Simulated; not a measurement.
# LaSb: stress in a strained cell

Aim: deform LaSb (equal xx and yy strain of +2 %) and compute stress, forces and field gradients with LAPW, PAW and all-electron datasets made for the crystal.

Computed with an electronic-structure code (DFT PBEsol, scalar-relativistic, unless a step's input says otherwise).

### 1 Starting point

It takes space group Fm-3m (No. 225, cubic). Conventional cell: a = 6.490 Å, b = 6.490 Å, c = 6.490 Å, α = 90.00°, β = 90.00°, γ = 90.00°. Sb (site symmetry m-3m) has 6 La at 3.24 to 3.25 Å as nearest neighbours.

Coordinates:

```
La Sb
1.0
     0.00000    3.24500    3.24500
     3.24500    0.00000    3.24500
     3.24500    3.24500    0.00000
La Sb
1 1
Cartesian
  0.0000 0.0000 0.0000
  3.2450 3.2450 3.2450
```

Atoms are numbered in the order of the input: La1, Sb2.

### 2 After the deformation

Space group Fm-3m before, I4/mmm after.

### 3 All-electron LAPW

input.yaml reads:

```yaml
crystal:
  lattice:
    - [0.0, 3.3099, 3.245]
    - [3.3099, 0.0, 3.245]
    - [3.3099, 3.3099, 0.0]
  atoms:
    - { symbol: La, position: [0.0, 0.0, 0.0] }
    - { symbol: Sb, position: [0.5, 0.5, 0.5] }
kpoints:
  mp_grid: { grid: [10, 10, 10] }
  band_path:
    path:
      - [0.0, 0.0, 0.0]
      - [0.0, 0.5, 0.5]
      - [0.25, 0.75, 0.5]
      - [0.0, 0.5, 0.0]
      - [0.0, 0.0, 0.0]
      - [0.5, 0.5, 0.0]
      - [0.38005, 0.61995, 0.0]
      - [-0.38005, 0.38005, 0.0]
      - [0.0, 0.0, 0.0]
    npoints: 5
scf:
  occupations: { method: fermi_dirac, width: 0.05 }
hamiltonian:
  xc: pbesol
  pseudopotentials: { kind: all_electron, lapw: { basis_error: 0.001 } }
output:
  forces: true
  stress: true
  eigenvalues: true
```

The run is started by

```console
> dft run input.yaml --threads 1 --pin off --max-ram 3072MiB --backend cpu --events-out ev --progress --plain --runs-dir out
```

The log of the run, cut to the lines that bear on the results:

```text
LAPW: plane waves up to 6.531 Å⁻¹, error target 1.0e-3 eV per atom; small_component_spin mean_spin; Sb in spheres of 1.653 Å, 23 of its electrons in bands, Dirac shells []; La in spheres of 1.592 Å, 29 of its electrons in bands, Dirac shells []
[...]
Pseudopotentials: kind: all_electron
Pseudopotential: La, LAPW, valence charge 29, Koelling and Harmon's equation, gaussian nucleus
Pseudopotential: Sb, LAPW, valence charge 23, Koelling and Harmon's equation, gaussian nucleus
Functional definition: PBEsol
[...]
Crystal: 2 atoms, lattice volume = 71.101 Å³
Basis set: ecut = 162.52827210568825 eV, 331 PW (Γ), exchange–correlation at level 2
Bands: 32, of which v1, the nominal top of the filled ones, is band 26 counted from 1 (25 counted from 0)
Symmetry: 16 space group operations
Space group: I4/mmm (ITA 139), of the structure as read, at distance tolerance 4.1e-5 Å
k-points: 102 of 1000
[...]
SCF iter   1: F=—  HF=-407313.757168 eV  |F-HF|=—  |Δ(HF+E_count)|=         —  Δρ=1.53e-2  dr2=3.69e-1  ethr=7.11e-4  ⟨swp⟩=2.0  Hψ=20649  notcnv=0
[...]
the basis was enlarged: its passes take 140.4 KiB over the memory plan, 1 of 1 planned eigensolver slots
[...]
SCF iter   9: F=-407313.690936 eV  HF=-407313.690936 eV  |F-HF|=2.81e-8  |Δ(HF+E_count)|=   1.01e-7  Δρ=7.87e-6  dr2=9.52e-8  ethr=1.09e-9  ⟨swp⟩=2.8  Hψ=10615  notcnv=0
[...]
NSCF: frozen V_eff on 41 k-points
SCF converged after 9 iterations
Free energy (F): -407313.690936 eV
[...]
E sigma→0 (E₀):  -407313.690064 eV
Entropy (-TS):   -0.001744 eV (-0.872 meV/atom)
Fermi energy:    11.729702 eV
[...]
--- Forces (eV/Å), atoms counted from 1 ---
  atom   1  La    -0.00000000     0.00000000    -0.00000000
  atom   2  Sb     0.00000000    -0.00000000     0.00000000
[...]
--- Stress (GPa, compression-positive) ---
       -3.497131       0.000000       0.000000
        0.000000      -3.497131       0.000000
        0.000000       0.000000      -1.474166
  P = ⅓ Tr σ = -2.8228 GPa (-28.228 kbar)
--- Band table (eV; the first three rows and the last of 102) ---
[...]
```

Wall time 29 s (1 thread of Arm Neoverse V2, shared host); peak memory 0.46 GiB.

Read from it: pressure -2.82 GPa; no gap.

### 4 PAW on the default files

input.yaml reads:

```yaml
crystal:
  lattice:
    - [0.0, 3.3099, 3.245]
    - [3.3099, 0.0, 3.245]
    - [3.3099, 3.3099, 0.0]
  atoms:
    - { symbol: La, position: [0.0, 0.0, 0.0] }
    - { symbol: Sb, position: [0.5, 0.5, 0.5] }
kpoints:
  mp_grid: { grid: [10, 10, 10] }
scf:
  occupations: { method: fermi_dirac, width: 0.05 }
hamiltonian:
  xc: pbesol
  pseudopotentials: { kind: paw }
output:
  forces: true
  stress: true
  eigenvalues: true
  efg: { contact_densities: true }
```

The run is started by

```console
> dft run input.yaml --threads 1 --pin off --max-ram 3072MiB --backend cpu --events-out ev --progress --plain --runs-dir out
```

The log of the run, cut to the lines that bear on the results:

```text
Sb, La: output.efg is read without spin–orbit coupling, which moves field gradients at and beside such atoms by some per cent and up to a factor of two; PAW files take it under magnetization.noncollinear and magnetization.spin_orbit
[...]
Pseudopotentials: kind: paw
Pseudopotential: La, paw, valence charge 11, recommended cutoff 420 eV (normal)
Pseudopotential: Sb, paw, valence charge 15, recommended cutoff 420 eV (normal)
Functional definition: PBEsol
[...]
Crystal: 2 atoms, lattice volume = 71.101 Å³
Basis set: ecut = 420 eV, 1395 PW (Γ), exchange–correlation on 64×64×64 points (8 copies of the dense FFT grid, shifted against one another)
Bands: 17, of which v1, the nominal top of the filled ones, is band 13 counted from 1 (12 counted from 0)
Symmetry: 16 space group operations
Space group: I4/mmm (ITA 139), of the structure as read, at distance tolerance 4.1e-5 Å
[...]
  atom   1  La    -0.00000000     0.00000000    -0.00000000
  atom   2  Sb     0.00000000     0.00000000    -0.00000000
[...]
--- Stress (GPa, compression-positive) ---
       -3.515544       0.000000       0.000000
        0.000000      -3.515544       0.000000
        0.000000       0.000000      -1.495312
  P = ⅓ Tr σ = -2.8421 GPa (-28.421 kbar)
--- PAW observables at the nuclei: V_zz in 10²¹ V/m², potentials from the cell's mean, atoms counted from 1 ---
  atom   1  La V_zz =    -2.536674   η = 0.0000   by run symmetry: allowed
            electrostatic potential = -9874.002387 V   contact ρ = 2244018.924391 e/Å³
  atom   2  Sb V_zz =    -2.432199   η = 0.0000   by run symmetry: allowed
            electrostatic potential = -8410.400414 V   contact ρ = 1348132.375882 e/Å³
--- Band table (eV; the first three rows and the last of 102) ---
  k-point 0: bands = ["-23.5896", "-18.5562", "-18.5555", "-18.5318", "-18.5291", "-18.5291", "-7.1807", "-7.1769", "-7.1769", "0.1601", "9.1919", "9.1919", "9.2387", "10.2491", "10.2491", "10.3775", "10.8334"]
[...]
```

Run time: 8.8 s. Hardware: 1 thread of Arm Neoverse V2, shared host; peak memory 0.48 GiB.

In short: pressure -2.84 GPa; no gap; Vzz La1 -2.54 (η = 0.00), Sb2 -2.43 (η = 0.00) (10²¹ V/m²).

### 5 Datasets made for this crystal

Changes to input.yaml since step 4:

```diff
@@ -14,3 +14,3 @@
   xc: pbesol
-  pseudopotentials: { kind: paw }
+  pseudopotentials: { kind: all_electron, datasets: crystal }
 output:
```

The run is started by

```console
> dft run input.yaml --threads 1 --pin off --max-ram 3072MiB --backend cpu --events-out ev --progress --plain --runs-dir out
```

The log of the run, cut to the lines that bear on the results:

```text
[...]
Sb, La: output.efg is read without spin–orbit coupling, which moves field gradients at and beside such atoms by some per cent and up to a factor of two; PAW files take it under magnetization.noncollinear and magnetization.spin_orbit
[...]
Pseudopotentials: kind: all_electron
Pseudopotential: La, paw, valence charge 11, recommended cutoff 240 eV (normal), Koelling and Harmon's equation, gaussian nucleus
Pseudopotential: Sb, paw, valence charge 15, recommended cutoff 240 eV (normal), Koelling and Harmon's equation, gaussian nucleus
Functional definition: PBEsol
[...]
Crystal: 2 atoms, lattice volume = 71.101 Å³
Basis set: ecut = 240 eV, 601 PW (Γ), exchange–correlation on 48×48×48 points (8 copies of the dense FFT grid, shifted against one another)
Bands: 17, of which v1, the nominal top of the filled ones, is band 13 counted from 1 (12 counted from 0)
[...]
--- Forces (eV/Å), atoms counted from 1 ---
  atom   1  La    -0.00000000     0.00000000     0.00000000
  atom   2  Sb     0.00000000     0.00000000     0.00000000
[...]
--- Stress (GPa, compression-positive) ---
       -3.498521       0.000000       0.000000
        0.000000      -3.498521       0.000000
        0.000000       0.000000      -1.475913
  P = ⅓ Tr σ = -2.8243 GPa (-28.243 kbar)
--- PAW observables at the nuclei: V_zz in 10²¹ V/m², potentials from the cell's mean, atoms counted from 1 ---
  atom   1  La V_zz =    -2.589851   η = 0.0000   by run symmetry: allowed
            electrostatic potential = -9871.853906 V   contact ρ = 2243567.371062 e/Å³
  atom   2  Sb V_zz =    -2.433418   η = -0.0000   by run symmetry: allowed
            electrostatic potential = -8408.446954 V   contact ρ = 1348004.012885 e/Å³
--- Band table (eV; the first three rows and the last of 102) ---
  k-point 0: bands = ["-20.8879", "-15.8537", "-15.8537", "-15.8294", "-15.8274", "-15.8274", "-4.4817", "-4.4774", "-4.4774", "2.8587", "11.8939", "11.8939", "11.9406", "12.9467", "12.9467"]
[...]
```

Run time: 19 s. Hardware: 1 thread of Arm Neoverse V2, shared host; peak memory 0.65 GiB.

In short: pressure -2.82 GPa; no gap; Vzz La1 -2.59 (η = 0.00), Sb2 -2.43 (η = 0.00) (10²¹ V/m²).

### 6 Stress and forces compared

Stress (GPa, compression positive):

| method | xx | yy | zz | yz | xz | xy |
| --- | --- | --- | --- | --- | --- | --- |
| LAPW | -3.50 | -3.50 | -1.47 | 0.00 | 0.00 | 0.00 |
| PAW | -3.52 | -3.52 | -1.50 | 0.00 | 0.00 | 0.00 |
| crystal datasets | -3.50 | -3.50 | -1.48 | 0.00 | 0.00 | 0.00 |

```
          method  pressure (GPa)  Vzz La1 (10²¹ V/m²)  Vzz Sb2 (10²¹ V/m²)  SCF cycles, all passes
            LAPW           -2.82                    –                    –                       9
             PAW           -2.84                -2.54                -2.43                       6
crystal datasets           -2.82                -2.59                -2.43                      10
```

### 7 What came out

| quantity | value |
| --- | --- |
| pressure | LAPW -2.82, PAW -2.84, crystal datasets -2.82 GPa |
| largest shear or deviatoric stress (LAPW) | 1.35 GPa |

In words: The largest part of the stress beyond the pressure is 1.35 GPa in size, in the zz component; the atoms are carried along and not relaxed. No run of the undeformed cell stands beside it, so the pressure holds what the given cell had before the change. PAW: stress within 0.02 GPa of LAPW. Crystal datasets: stress within 0.01 GPa of LAPW. Spin-orbit coupling is left out, though the cell holds La; in elements this heavy it can shift bands and gaps by tenths of an eV.
